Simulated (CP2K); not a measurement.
# C2H5Br (bromoethane): PBE0/TZV2P-MOLOPT-PBE0-GTH (core potential)

Wanted: the energy of C2H5Br (bromoethane). 

The calculation is run with CP2K 2026.2.

1 further run of the same task is left out (set aside as unsound or not needed).

### 1 Starting point

C2H5Br has 8 atoms, charge 0, and is taken as a singlet. As SMILES, `CCBr`. The shape is that of a PBE0-D4/def2-TZVP optimisation.

Bond lengths: C1–C2 1.506 Å, C2–Br3 1.950 Å, C1–H4 1.095 Å, C1–H5 1.091 Å, C1–H6 1.091 Å, C2–H7 1.088 Å, C2–H8 1.088 Å. Some angles: C1–C2–Br3 111.6°, C1–C2–H7 112.5°, C1–C2–H8 112.5°, Br3–C2–H7 105.3°, Br3–C2–H8 105.3°, C2–C1–H4 109.4°, C2–C1–H5 111.3°, C2–C1–H6 111.3°, H7–C2–H8 109.2°, H4–C1–H5 108.3°.

### 2 The energy at PBE0/TZV2P-MOLOPT-PBE0-GTH (core potential)

The input, molecule.xyz:

```xyz
8

C     -0.429100     0.590100    -0.328800
C      0.243000    -0.639200     0.222500
Br     1.994500    -0.223400     0.972400
H     -1.406200     0.316400    -0.739300
H      0.162900     1.040400    -1.126700
H     -0.582800     1.339300     0.449000
H      0.428800    -1.390300    -0.542500
H     -0.318900    -1.090600     1.037600
```

The input, molecule.inp:

```
&GLOBAL
    PROJECT_NAME molecule
    RUN_TYPE ENERGY
    PRINT_LEVEL MEDIUM
&END GLOBAL

&FORCE_EVAL
    METHOD QS
    &DFT
        BASIS_SET_FILE_NAME BASIS_MOLOPT_UZH
        BASIS_SET_FILE_NAME BASIS_ADMM_UZH
        POTENTIAL_FILE_NAME POTENTIAL_UZH
        &QS
            METHOD GPW
            EPS_DEFAULT 1.0E-10
        &END QS
        &MGRID
            CUTOFF 400
            REL_CUTOFF 50
            NGRIDS 4
        &END MGRID
        &POISSON
            PERIODIC NONE
            POISSON_SOLVER MULTIPOLE
        &END POISSON
        &SCF
            SCF_GUESS ATOMIC
            EPS_SCF 1.0E-06
            MAX_SCF 100
            ADDED_MOS 3
            &DIAGONALIZATION
                ALGORITHM STANDARD
            &END DIAGONALIZATION
            &MIXING
                METHOD DIRECT_P_MIXING
                ALPHA 0.4
            &END MIXING
        &END SCF
        &XC
            &XC_FUNCTIONAL
                &PBE
                    SCALE_X 0.75
                    SCALE_C 1.0
                &END PBE
            &END XC_FUNCTIONAL
            &HF
                FRACTION 0.25
                &SCREENING
                    EPS_SCHWARZ 1.0E-09
                &END SCREENING
                &MEMORY
                    MAX_MEMORY 1050
                &END MEMORY
            &END HF
        &END XC
        &AUXILIARY_DENSITY_MATRIX_METHOD
            ADMM_TYPE ADMMS
            EXCH_CORRECTION_FUNC PBEX
        &END AUXILIARY_DENSITY_MATRIX_METHOD
        &PRINT
            &MOMENTS
                PERIODIC F
                REFERENCE COM
                MAX_MOMENT 1
            &END MOMENTS
            &MO ON
                ENERGIES T
                OCCUPATION_NUMBERS T
                NDIGITS 6
                &EACH
                    QS_SCF 0
                &END EACH
                ADD_LAST NUMERIC
            &END MO
            &HIRSHFELD OFF
            &END HIRSHFELD
        &END PRINT
    &END DFT
    &SUBSYS
        &CELL
            ABC 10.4 9.7 9.2
            PERIODIC NONE
        &END CELL
        &TOPOLOGY
            COORD_FILE_NAME molecule.xyz
            COORD_FILE_FORMAT XYZ
            &CENTER_COORDINATES
            &END CENTER_COORDINATES
        &END TOPOLOGY
        &KIND C
            BASIS_SET ORB TZV2P-MOLOPT-PBE0-GTH-q4
            BASIS_SET AUX_FIT admm-tzp-q4
            POTENTIAL GTH-PBE0-q4
        &END KIND
        &KIND Br
            BASIS_SET ORB TZV2P-MOLOPT-PBE0-GTH-q7
            BASIS_SET AUX_FIT admm-tzp-q7
            POTENTIAL GTH-PBE0-q7
        &END KIND
        &KIND H
            BASIS_SET ORB TZV2P-MOLOPT-PBE0-GTH-q1
            BASIS_SET AUX_FIT admm-tzp-q1
            POTENTIAL GTH-PBE0-q1
        &END KIND
    &END SUBSYS
&END FORCE_EVAL
```

Started as:

```
$ OMP_NUM_THREADS=1 cp2k.psmp -i molecule.inp > molecule.out 2>&1
```

**Question.** What will come out? Wanted: total energy; dipole moment; HOMO energy; LUMO energy; HOMO–LUMO gap.

Answer, from the run:

At PBE0/TZV2P-MOLOPT-PBE0-GTH (core potential):

| quantity | value |
| --- | --- |
| total energy | -27.83992 Eh |
| dipole moment | 2.14 D |
| HOMO energy | -7.77 eV |
| LUMO energy | 0.24 eV |
| HOMO–LUMO gap | 8.01 eV |

The measured dipole moment is 2.03 D (NIST CCCBDB); the computed value is 0.11 D (5 %) too high.

**Sources of the measured values.**

NIST CCCBDB quotes, for the gas: dipole moment 2.03 D.

The CP2K run behind this (8 atoms in its input) took 43 s on one thread of Arm Neoverse V1. The host was shared with other jobs.
